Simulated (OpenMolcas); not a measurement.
# Rh³⁺ among point charges: CASSCF and CASPT2 levels and susceptibility, part 2 of 2

How does a field of 4 point charges split the states of Rh³⁺, and what χT follows?

OpenMolcas 26.06; ANO-RCC-VDZP, DKH2, active space 6 electrons in 5 orbitals (4d), orbitals: per spin and parity. Surroundings: 4 point charges of -2.5 e arranged as a tetrahedron (Td), 1.96 Å from the ion.

## 7. CASPT2: IPEA 0.25, imaginary shift 0.1 (closed shells correlated: 4s 4p)

Contents of a.inp:

```
>>> COPY JOB001 $Project.JobIph
&CASPT2
Multistate=5 1 2 3 4 5
NoMult
Frozen=14
IPEA=0.25
Imaginary=0.1
MaxIter=60
WThr=0.0 0.3 0.05
PrWF=0.5
NoMix
>>> COPY JOB002 $Project.JobIph
&CASPT2
Multistate=45 1 2 3 4 5 6 7 8 9 10 11 12 13 14 15 16 17 18 19 20 21 22
23 24 25 26 27 28 29 30 31 32 33 34 35 36 37 38 39 40 41 42 43 44 45
NoMult
Frozen=14
IPEA=0.25
Imaginary=0.1
MaxIter=60
WThr=0.0 0.3 0.05
PrWF=0.5
NoMix
>>> COPY JOB003 $Project.JobIph
&CASPT2
Multistate=50 1 2 3 4 5 6 7 8 9 10 11 12 13 14 15 16 17 18 19 20 21 22
23 24 25 26 27 28 29 30 31 32 33 34 35 36 37 38 39 40 41 42 43 44 45 46
47 48 49 50
NoMult
Frozen=14
IPEA=0.25
Imaginary=0.1
MaxIter=60
WThr=0.0 0.3 0.05
PrWF=0.5
NoMix
```

What it wrote:

```text
Orbital specifications:
      -----------------------

      Symmetry species                           1
                                                 a
      Frozen orbitals                           14
      Inactive orbitals                          4
      Active orbitals                            5
      Secondary orbitals                        20
      Deleted orbitals                           0
      Number of basis functions                 43
Type of calculation                        SS-CASPT2
      Fock operator                              state-specific
      IPEA shift                                 0.25
      Real shift                                 0.00
      Imaginary shift                            0.10
      The input orbitals will be transformed to quasi-canonical
Reference energy:       -4786.6755657810
      E2 (Non-variational):      -0.2822159296
      Shift correction:          -0.0001618943
      E2 (Variational):          -0.2823778238
      Total energy:           -4786.9579436049
      Residual norm:              0.0000006281
      Reference weight:           0.94273
      Contributions to the CASPT2 correlation energy
      Active & Virtual Only:         -0.0909641019
      One Inactive Excited:          -0.1305554093
      Two Inactive Excited:          -0.0606964184
Reference energy:       -4786.6755657810
      E2 (Non-variational):      -0.2821996532
      Shift correction:          -0.0001582771
      E2 (Variational):          -0.2823579303
      Total energy:           -4786.9579237113
      Residual norm:              0.0000004901
      Reference weight:           0.94279
      Contributions to the CASPT2 correlation energy
      Active & Virtual Only:         -0.0909470153
      One Inactive Excited:          -0.1305561636
      Two Inactive Excited:          -0.0606964743
::    CASPT2 Root  1     Total energy:  -4786.95794360
::    CASPT2 Root  2     Total energy:  -4786.95792371
::    CASPT2 Root  3     Total energy:  -4786.94060930
::    CASPT2 Root  4     Total energy:  -4786.94046634
::    CASPT2 Root  5     Total energy:  -4786.94060924
Orbital specifications:
      -----------------------

      Symmetry species                           1
                                                 a
      Frozen orbitals                           14
      Inactive orbitals                          4
      Active orbitals                            5
      Secondary orbitals                        20
      Deleted orbitals                           0
      Number of basis functions                 43
Type of calculation                        SS-CASPT2
      Fock operator                              state-specific
      IPEA shift                                 0.25
      Real shift                                 0.00
      Imaginary shift                            0.10
      The input orbitals will be transformed to quasi-canonical
Reference energy:       -4786.5980730855
      E2 (Non-variational):      -0.2849431806
      Shift correction:          -0.0001511739
      E2 (Variational):          -0.2850943545
      Total energy:           -4786.8831674400
      Residual norm:              0.0000005778
      Reference weight:           0.94311
      Contributions to the CASPT2 correlation energy
      Active & Virtual Only:         -0.0897783801
      One Inactive Excited:          -0.1355303170
      Two Inactive Excited:          -0.0596344836
Reference energy:       -4786.5980730855
      E2 (Non-variational):      -0.2849456389
      Shift correction:          -0.0001514525
      E2 (Variational):          -0.2850970914
      Total energy:           -4786.8831701769
      Residual norm:              0.0000006018
      Reference weight:           0.94310
      Contributions to the CASPT2 correlation energy
      Active & Virtual Only:         -0.0897840826
      One Inactive Excited:          -0.1355298608
      Two Inactive Excited:          -0.0596316954
::    CASPT2 Root  1     Total energy:  -4786.88316744
::    CASPT2 Root  2     Total energy:  -4786.88317018
::    CASPT2 Root  3     Total energy:  -4786.88321384
::    CASPT2 Root  4     Total energy:  -4786.87545316
::    CASPT2 Root  5     Total energy:  -4786.87560697
::    CASPT2 Root  6     Total energy:  -4786.87468990
::    CASPT2 Root  7     Total energy:  -4786.87480362
::    CASPT2 Root  8     Total energy:  -4786.87470452
::    CASPT2 Root  9     Total energy:  -4786.87139702
::    CASPT2 Root 10     Total energy:  -4786.87142338
::    CASPT2 Root 11     Total energy:  -4786.87152716
::    CASPT2 Root 12     Total energy:  -4786.86750199
::    CASPT2 Root 13     Total energy:  -4786.85839576
::    CASPT2 Root 14     Total energy:  -4786.85839516
::    CASPT2 Root 15     Total energy:  -4786.85841457
::    CASPT2 Root 16     Total energy:  -4786.86018946
::    CASPT2 Root 17     Total energy:  -4786.85650872
::    CASPT2 Root 18     Total energy:  -4786.85663733
::    CASPT2 Root 19     Total energy:  -4786.85650168
::    CASPT2 Root 20     Total energy:  -4786.85287558
::    CASPT2 Root 21     Total energy:  -4786.85318429
::    CASPT2 Root 22     Total energy:  -4786.85057192
::    CASPT2 Root 23     Total energy:  -4786.85025120
::    CASPT2 Root 24     Total energy:  -4786.85057262
::    CASPT2 Root 25     Total energy:  -4786.84208225
::    CASPT2 Root 26     Total energy:  -4786.84241533
::    CASPT2 Root 27     Total energy:  -4786.84205646
::    CASPT2 Root 28     Total energy:  -4786.84018342
::    CASPT2 Root 29     Total energy:  -4786.83984812
::    CASPT2 Root 30     Total energy:  -4786.84018380
Orbital specifications:
      -----------------------

      Symmetry species                           1
                                                 a
      Frozen orbitals                           14
      Inactive orbitals                          4
      Active orbitals                            5
      Secondary orbitals                        20
      Deleted orbitals                           0
      Number of basis functions                 43
Type of calculation                        SS-CASPT2
      Fock operator                              state-specific
      IPEA shift                                 0.25
      Real shift                                 0.00
      Imaginary shift                            0.10
      The input orbitals will be transformed to quasi-canonical
Reference energy:       -4786.5544023332
      E2 (Non-variational):      -0.2880241321
      Shift correction:          -0.0001553134
      E2 (Variational):          -0.2881794454
      Total energy:           -4786.8425817786
      Residual norm:              0.0000004006
      Reference weight:           0.94175
      Contributions to the CASPT2 correlation energy
      Active & Virtual Only:         -0.0884399754
      One Inactive Excited:          -0.1428890728
      Two Inactive Excited:          -0.0566950839
Reference energy:       -4786.5544023332
      E2 (Non-variational):      -0.2881301706
      Shift correction:          -0.0001546299
      E2 (Variational):          -0.2882848005
      Total energy:           -4786.8426871337
      Residual norm:              0.0000003891
      Reference weight:           0.94173
      Contributions to the CASPT2 correlation energy
      Active & Virtual Only:         -0.0884721960
      One Inactive Excited:          -0.1429494532
      Two Inactive Excited:          -0.0567085215
::    CASPT2 Root  1     Total energy:  -4786.84258178
::    CASPT2 Root  2     Total energy:  -4786.84268713
::    CASPT2 Root  3     Total energy:  -4786.84124311
::    CASPT2 Root  4     Total energy:  -4786.84175830
::    CASPT2 Root  5     Total energy:  -4786.84197806
::    CASPT2 Root  6     Total energy:  -4786.83451470
::    CASPT2 Root  7     Total energy:  -4786.83486359
::    CASPT2 Root  8     Total energy:  -4786.83532551
::    CASPT2 Root  9     Total energy:  -4786.83496443
::    CASPT2 Root 10     Total energy:  -4786.83388014
::    CASPT2 Root 11     Total energy:  -4786.83059222
::    CASPT2 Root 12     Total energy:  -4786.83103981
::    CASPT2 Root 13     Total energy:  -4786.83058814
::    CASPT2 Root 14     Total energy:  -4786.81931157
::    CASPT2 Root 15     Total energy:  -4786.81938851
::    CASPT2 Root 16     Total energy:  -4786.81899014
::    CASPT2 Root 17     Total energy:  -4786.81954274
::    CASPT2 Root 18     Total energy:  -4786.81950402
::    CASPT2 Root 19     Total energy:  -4786.81150538
::    CASPT2 Root 20     Total energy:  -4786.80394945
::    CASPT2 Root 21     Total energy:  -4786.80347539
::    CASPT2 Root 22     Total energy:  -4786.80342110
::    CASPT2 Root 23     Total energy:  -4786.81516040
::    CASPT2 Root 24     Total energy:  -4786.81504494
::    CASPT2 Root 25     Total energy:  -4786.78680481
::    CASPT2 Root 26     Total energy:  -4786.79634887
::    CASPT2 Root 27     Total energy:  -4786.79654625
::    CASPT2 Root 28     Total energy:  -4786.79635635
::    CASPT2 Root 29     Total energy:  -4786.78084689
::    CASPT2 Root 30     Total energy:  -4786.78079193
```

This run took 7.7 s in all on 1 thread of Arm Neoverse V2, shared host.

SS-CASPT2: lowest energy less the reference's lowest, -0.2824 hartree; reference weights 0.929 to 0.943.

Spin-free states, with their symmetry labels:

```
state  degeneracy  E (cm-1)  free-ion L (%)
   5E           2         0         D (100)
  5T2           3      3813         D (100)
  3T1           3     16406          H (69)
   3E           2     18085          H (97)
  3T1           3     18261          H (42)
  3T2           3     18981          H (66)
  3A2           1     19847         F (100)
  3A1           1     21452         G (100)
  3T1           3     21845          H (67)
  3T2           3     22251          F (56)
   3E           2     23024          G (92)
  3T1           3     23587          G (66)
   1E           2     25305          I (88)
  3T1           3     25404          F (42)
  1T2           3     25519          I (65)
  3T2           3     25868          G (85)
  1T2           3     26970          G (50)
  1A2           1     27087          I (99)
  1A1           1     27227          I (50)
   3E           2     27831          D (95)
  1T1           3     27916          I (58)
  3T2           3     29012          D (97)
   1E           2     30378          G (92)
  1T2           3     30442          I (85)
```

With spin-orbit coupling:

```csv
E (cm-1),Degeneracy,Label,2S+1
0,1,A1,5
120,3,T1,5
230,2,E,5
470,3,T2,5
800,1,A2,5
3540,3,T2,5
4330,3,T1,5
4450,2,E,5
5220,3,T2,5
5410,3,T1,5
5570,1,A1,5
16210,3,T2,3
16380,2,E,3
16710,1,A1,3
16820,3,T1,3
17800,3,T2,3
18170,2,E,3
18350,3,T2,3
18530,3,T1,3
19000,2,E,3
19060,1,A2,3
19340,3,T2,3
19870,3,T1,3
20270,3,T1,3
```

Powder χT (cm³ K/mol): 0.11 at 2 K, 0.27 at 5 K, 0.55 at 10 K, 1.10 at 20 K, 2.55 at 50 K, 3.61 at 100 K, 3.94 at 150 K, 4.09 at 200 K, 4.17 at 250 K, 4.21 at 300 K.

## 8. The methods side by side

A. CASSCF
B. SS-CASPT2, IPEA 0.25, imaginary shift 0.1 (closed shells correlated: 4s 4p)

```csv
method,ground state,first state of that spin (cm-1),first gap with spin-orbit (cm-1),χT at 300 K
A,5E,5T2 3845,118.9,4.21
B,5E,5T2 3813,118.6,4.21
```

## 9. Outcome

What follows sums up all 2 parts.

```
                                            quantity                                                                        value
                                              method  SS-CASPT2, IPEA 0.25, imaginary shift 0.1 (closed shells correlated: 4s 4p)
                              spin-free ground state                                               5E, 2-fold in its orbital part
first state of the same spin within the active space                                                             5T2 at 3810 cm⁻¹
                                        lowest level                                                                    1-fold A1
                                          next level                                                                   118.6 cm⁻¹
                                         χT at 300 K                                                               4.21 cm³ K/mol
                           effective moment at 300 K                                                                      5.80 μB
```

Cost by method:

```csv
method,time of its own steps,time with the reference
A. CASSCF,23 s,23 s
"B. SS-CASPT2, IPEA 0.25, imaginary shift 0.1, +4s 4p",7.7 s,30 s
```

Times are of one thread on a shared host.

The spin-free ground state (5E) comes to 100 % from free-ion D terms and keeps the highest spin of the shell. χT at 300 K is 4.21, against 3.01 cm³ K/mol for the spin alone, so orbital moment adds to it. An active space of the d shell alone favours high spin; real ions in strong fields can be low spin. CASPT2 does not keep the components of a term degenerate, and the means are used. An orbital doublet at a regular site is open to a Jahn-Teller distortion, which this geometry leaves out. The field of point charges can differ much from that of real complexes. This is an electrostatic model: the charges have no orbitals.
